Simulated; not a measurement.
# TiRe: a trigonal deformation path, part 2 of 2

The task, for TiRe: look for other minima along a trigonal path.

DFT r2SCAN, scalar-relativistic, plane waves, PAW. The steps go on from the part before.

## 10. At ρ = 0.710

Input file input.yaml:

```yaml
crystal:
  lattice:
    - [3.1572189253, -0.3378573758, -0.3378573758]
    - [-0.3378573758, 3.1572189253, -0.3378573758]
    - [-0.3378573758, -0.3378573758, 3.1572189253]
  atoms:
    - { symbol: Ti, position: [0.5, 0.5, 0.5] }
    - { symbol: Re, position: [0.0, 0.0, 0.0] }
basis:
  ecutwfc: 500
kpoints:
  mp_grid: { grid: [16, 16, 16] }
hamiltonian:
  xc: r2scan
scf:
  occupations: { method: gaussian, width: 0.15 }
output:
  forces: true
  stress: true
  eigenvalues: true
  write_density: true
  write_potential: true
  elf: true
  volumetric_format: npy
```

Command:

```bash
$ dft run input.yaml --threads 1 --pin off --max-ram 1228MiB --backend cpu --events-out ev --progress --plain --runs-dir out
```

Standard output:

```text
Warning: RAYON_NUM_THREADS=1 ignored (pool sized by the plan → 1); use --threads N
Engine: dft, x86_64-unknown-linux-gnu
Pseudopotentials: kind: paw
Pseudopotential: Ti, paw, valence charge 12, recommended cutoff 500 eV (meta_gga), Ti.paw
Pseudopotential: Re, paw, valence charge 15, recommended cutoff 500 eV (meta_gga), Re.paw
Functional definition: r2SCAN
  parameter k0 = 0.174
  parameter k1 = 0.065
  parameter a1 = 4.9479
  exchange = r2scan_x(k0 = k0, k1 = k1, a1 = a1)
  correlation = r2scan_c
Crystal: 2 atoms, lattice volume = 30.313 Å³
Basis set: ecut = 500 eV, 749 PW (Γ), exchange–correlation on 96×96×96 points (64 copies of the dense FFT grid, shifted against one another)
Bands: 18, of which v1, the nominal top of the filled ones, is band 14 counted from 1 (13 counted from 0)
Symmetry: 12 space group operations
Space group: R-3m (ITA 166), of the structure as read, at distance tolerance 3.1e-5 Å
k-points: 417 of 4096
Non-local potential: Ti, projectors of the file, l = 0: 3, l = 1: 2, l = 2: 3, l = 3: 1
Non-local potential: Re, projectors of the file, l = 0: 3, l = 1: 2, l = 2: 2, l = 3: 1
PAW form: soft (Blöchl's): semilocal exchange-correlation on the pseudo side does not see the compensation charge
PAW frozen core: Ti, regenerated for the run's functional (the file was generated under x = pbe(κ = 0.804, μ = 0.2195149727645171), c = pbe(β = 0.06672455060314922))
PAW frozen core: Re, regenerated for the run's functional (the file was generated under x = pbe(κ = 0.804, μ = 0.2195149727645171), c = pbe(β = 0.06672455060314922))
PAW one-centre angular grid: Ti, 590 points (default); XC on 160 Gauss nodes
PAW one-centre angular grid: Re, 590 points (default); XC on 160 Gauss nodes
Initial density: superposition of atomic densities (neutral atoms: chi_scale 0, normalization atom), corrected by the library's trained network
Initial wavefunctions: pseudopotential atomic-orbital guess
Functional: x = r2scan, c = r2scan; τ floored in thin density (d = 2e-4 eV/Å³)
SCF iter   1: F=—  HF=-13383.986766 eV  |F-HF|=—  |Δ(HF+E_count)|=         —  Δρ=2.79e-2  dr2=3.26e-1  dr2_τ=1.45e-1  ethr=1.77e-3  ⟨swp⟩=4.8  Hψ=31037  notcnv=0
preconditioner: auto → Kerker (q_TF=auto, 2.676 Å⁻¹)  [metal: Δε(μ)=0.003 eV  Ē_g=5.833 eV  σ=0.150 eV  W_gap=0.01  n_scr=12 (ndim 8)  ℏωp=22.4 eV  f_vac=0.000  D(μ)=1.26/eV (n_scr^D=12)]
SCF iter   2: F=—  HF=-13384.021977 eV  |F-HF|=—  |Δ(HF+E_count)|=   3.52e-2  Δρ=1.20e-2  dr2=5.77e-2  dr2_τ=2.77e-2  ethr=1.21e-3  ⟨swp⟩=2.0  Hψ=12620  notcnv=0  defer=77
SCF iter   3: F=—  HF=-13384.019033 eV  |F-HF|=—  |Δ(HF+E_count)|=   2.94e-3  Δρ=3.74e-3  dr2=1.39e-3  dr2_τ=1.33e-4  ethr=2.14e-4  ⟨swp⟩=2.0  Hψ=10684  notcnv=0  defer=77
SCF iter   4: F=—  HF=-13384.020621 eV  |F-HF|=—  |Δ(HF+E_count)|=   1.59e-3  Δρ=1.35e-3  dr2=7.99e-4  dr2_τ=1.06e-4  ethr=5.15e-6  ⟨swp⟩=2.3  Hψ=10803  notcnv=0  defer=77
SCF iter   5: F=—  HF=-13384.020542 eV  |F-HF|=—  |Δ(HF+E_count)|=   7.88e-5  Δρ=1.84e-4  dr2=8.21e-6  dr2_τ=1.72e-6  ethr=2.96e-6  ⟨swp⟩=2.0  Hψ=8377  notcnv=0  defer=77
SCF iter   6: F=—  HF=-13384.020550 eV  |F-HF|=—  |Δ(HF+E_count)|=   7.77e-6  Δρ=1.21e-4  dr2=7.02e-6  dr2_τ=3.84e-7  ethr=3.04e-8  ⟨swp⟩=2.1  Hψ=10240  notcnv=0  defer=77
SCF iter   7: F=-13384.020549 eV  HF=-13384.020549 eV  |F-HF|=2.38e-8  |Δ(HF+E_count)|=   5.99e-7  Δρ=1.06e-5  dr2=4.97e-8  dr2_τ=5.09e-9  ethr=3.70e-10  ⟨swp⟩=7.9  Hψ=46116  notcnv=0
the search or the solves at the SCF's close seem to have found levels that the self-consistency loop had missed (the run counts 1). By its estimate they hold under 1e-12 electrons; where the run keeps them, the occupations were computed again with them
SCF 1 converged in 7 iterations: F = -13384.020549 eV  dr2 = 4.97e-8
SCF converged after 7 iterations
Free energy (F): -13384.020549 eV
Harris-Foulkes:  -13384.020549 eV  (|F-HF|=2.38e-8)
Internal energy: -13384.005567 eV  (E = F + TS)
E sigma→0 (E₀):  -13384.013058 eV
Entropy (-TS):   -0.014982 eV (-7.491 meV/atom)
Fermi energy:    19.175493 eV
--- Per-component energies (eV) ---
  E_band       = -257.143555
  E_kinetic    = 824.132559
  E_local      = -1676.335349  (includes V_loc(G=0)·N_el)
  E_nonlocal   = 61.771429
  E_hartree    = 654.476665
  E_xc         = -481.235608
  E_vxc        = -476.146315  (∫ρ·V_xc dr)
  E_paw        = -9749.383339  (= ΣΔE_a)
  E_vpaw       = -326.879899  (= ΣTr[D̂ρ^β])
  E_aug_tail   = 0.000064  (compensation charges beyond the density's cutoff)
  E_vtau       = 27.362611  (kinetic-family band-sum trace: ∫τ·v_τ [+ j·A + Jᵃ·Aᵃ] dr)
  E_ewald      = -3016.707660
  E_core_change = -0.724328  (= ΣΔE_core)
  E_smearing   = -0.014982  (= −TS)
  E_closure    = 0.000000  (closes the sum)
  Σ components = -13384.020549   (vs F -13384.020549, Δ=0.00e0)
--- Forces (eV/Å), atoms counted from 1 ---
  atom   1  Ti     0.00000000    -0.00000000    -0.00000000
  atom   2  Re     0.00000000     0.00000000    -0.00000000
  max |Σ_I F_I| component: 1.26e-29 eV/Å
--- Stress (GPa, compression-positive) ---
       21.692334      38.950405      38.950405
       38.950405      21.692334      38.950405
       38.950405      38.950405      21.692334
  P = ⅓ Tr σ = 21.6923 GPa (216.923 kbar)
--- Band table (eV; the first three rows and the last of 417) ---
  k-point 0: bands = ["-62.2773", "-39.6007", "-24.3612", "-23.4510", "-23.4510", "-14.6776", "-14.6776", "-14.4830", "10.9420", "14.1470", "14.1470", "15.3626", "18.3863", "18.3863", "22.5017", "22.5017", "24.4254", "24.4254"]
  k-point 1: bands = ["-62.2770", "-39.6022", "-24.3452", "-23.4559", "-23.4507", "-14.6833", "-14.6775", "-14.5141", "11.0334", "14.2045", "14.2065", "15.4534", "18.3557", "18.4278", "22.3570", "22.4634", "24.2753", "24.3378"]
  k-point 2: bands = ["-62.2761", "-39.6065", "-24.2993", "-23.4698", "-23.4497", "-14.7007", "-14.6774", "-14.6019", "11.3004", "14.3750", "14.3792", "15.7236", "18.2722", "18.5494", "21.9850", "22.3491", "23.8499", "24.0934"]
  k-point 416: bands = ["-62.2575", "-39.6069", "-23.9607", "-23.6179", "-23.6179", "-15.3594", "-14.8627", "-14.8627", "15.5135", "15.5135", "17.5029", "17.5029", "18.6414", "20.4052", "21.1798", "21.1798", "22.2833", "22.2833"]
```

It took 12 s on 1 thread of an x86-64 CPU, shared host; peak memory 0.61 GiB.

The maps below are laid out on this run's own conventional cell (a, b, c = 4.943, 4.943, 4.298 Å).

Density in a lattice plane of the grid's cell (edges 4.94 and 4.30 Å, at 0.000 of the third edge), which holds Ti and Re.

Values in e/Å³, 10 rows by 12 columns:
```
 5.99  4.12  0.95  0.30  0.21  0.20  0.20  0.20  0.21  0.30  0.95  4.12
 1.82  1.14  0.45  0.25  0.21  0.22  0.23  0.22  0.21  0.25  0.45  1.14
 1.34  0.77  0.32  0.22  0.21  0.24  0.26  0.24  0.21  0.22  0.32  0.77
 6.82  3.70  0.49  0.20  0.21  0.25  0.27  0.25  0.21  0.20  0.49  3.70
10.27  7.06  0.89  0.20  0.21  0.25  0.27  0.25  0.21  0.20  0.89  7.06
 6.82  3.70  0.49  0.20  0.21  0.25  0.27  0.25  0.21  0.20  0.49  3.70
 1.34  0.77  0.32  0.22  0.21  0.24  0.26  0.24  0.21  0.22  0.32  0.77
 1.82  1.14  0.45  0.25  0.21  0.22  0.23  0.22  0.21  0.25  0.45  1.14
 5.99  4.12  0.95  0.30  0.21  0.20  0.20  0.20  0.21  0.30  0.95  4.12
 6.39  6.35  1.56  0.33  0.21  0.19  0.18  0.19  0.21  0.33  1.56  6.35
```
Columns run along the first of these edges and rows up along the second, over one cell in 12 and 10 even steps from the bottom left corner. Atoms in the plane (fractional): Ti at (1.00, 0.50), Re at (0.00, 0.00).

ELF in the same plane.

Values, 10 rows by 12 columns:
```
0.66 0.68 0.33 0.30 0.44 0.36 0.31 0.36 0.44 0.30 0.33 0.68
0.51 0.40 0.31 0.43 0.45 0.36 0.33 0.36 0.45 0.43 0.31 0.40
0.37 0.27 0.22 0.40 0.43 0.38 0.36 0.38 0.43 0.40 0.22 0.27
0.47 0.59 0.18 0.20 0.44 0.43 0.42 0.43 0.44 0.20 0.18 0.59
0.00 0.54 0.35 0.13 0.45 0.49 0.49 0.49 0.45 0.13 0.35 0.54
0.47 0.59 0.18 0.20 0.44 0.43 0.42 0.43 0.44 0.20 0.18 0.59
0.37 0.27 0.22 0.40 0.43 0.38 0.36 0.38 0.43 0.40 0.22 0.27
0.51 0.40 0.31 0.43 0.45 0.36 0.33 0.36 0.45 0.43 0.31 0.40
0.66 0.68 0.33 0.30 0.44 0.36 0.31 0.36 0.44 0.30 0.33 0.68
0.23 0.72 0.47 0.25 0.43 0.37 0.31 0.37 0.43 0.25 0.47 0.72
```
Columns run along the first of these edges and rows up along the second, over one cell in 12 and 10 even steps from the bottom left corner. Atoms in the plane (fractional): Ti at (1.00, 0.50), Re at (0.00, 0.00).

Both are smooth fields of the valence electrons: close to the nuclei they are not physical.

The highest ELF values outside the cores: 0.49 on the Re–Re line, 1.6 Å from Re; 0.48 between the atoms, 1.6 Å from Ti.

## 11. All points together

Collected from the runs (energy zero: the undisturbed cell):

```csv
ρ,ΔE (meV/atom),pressure (GPa),space group
0.500,7204.9,162.7,R-3m
0.710,1019.1,21.7,R-3m
1.000,0.0,-3.2,Pm-3m
2.000,1354.6,23.2,Fm-3m
```

## 12. Outcome

What follows sums up all 2 parts.

```
                                                                                 quantity                                        value
                                                                            highest point                 7204.9 meV/atom at ρ = 0.500
step 3, run with xc_grid 4, n_extra_bands 2, lower_state_search standard (against step 2)                                 0.0 meV/atom
                                  step 6, run with occupations.width 5.0 (against step 5)  converged, 9 SCF cycles; not a sound result
                          step 9, run with mp_grid.shift [0.5, 0.5, 0.5] (against step 8)                                 0.0 meV/atom
```

The undisturbed cell stays the lowest of the sampled points. No sampled point inside the path is a dip, apart from those named. At ρ = 2.000 the cell takes another symmetry, Fm-3m, 1354.6 meV/atom from the start at this fixed volume. Spin-orbit coupling is left out for Re.
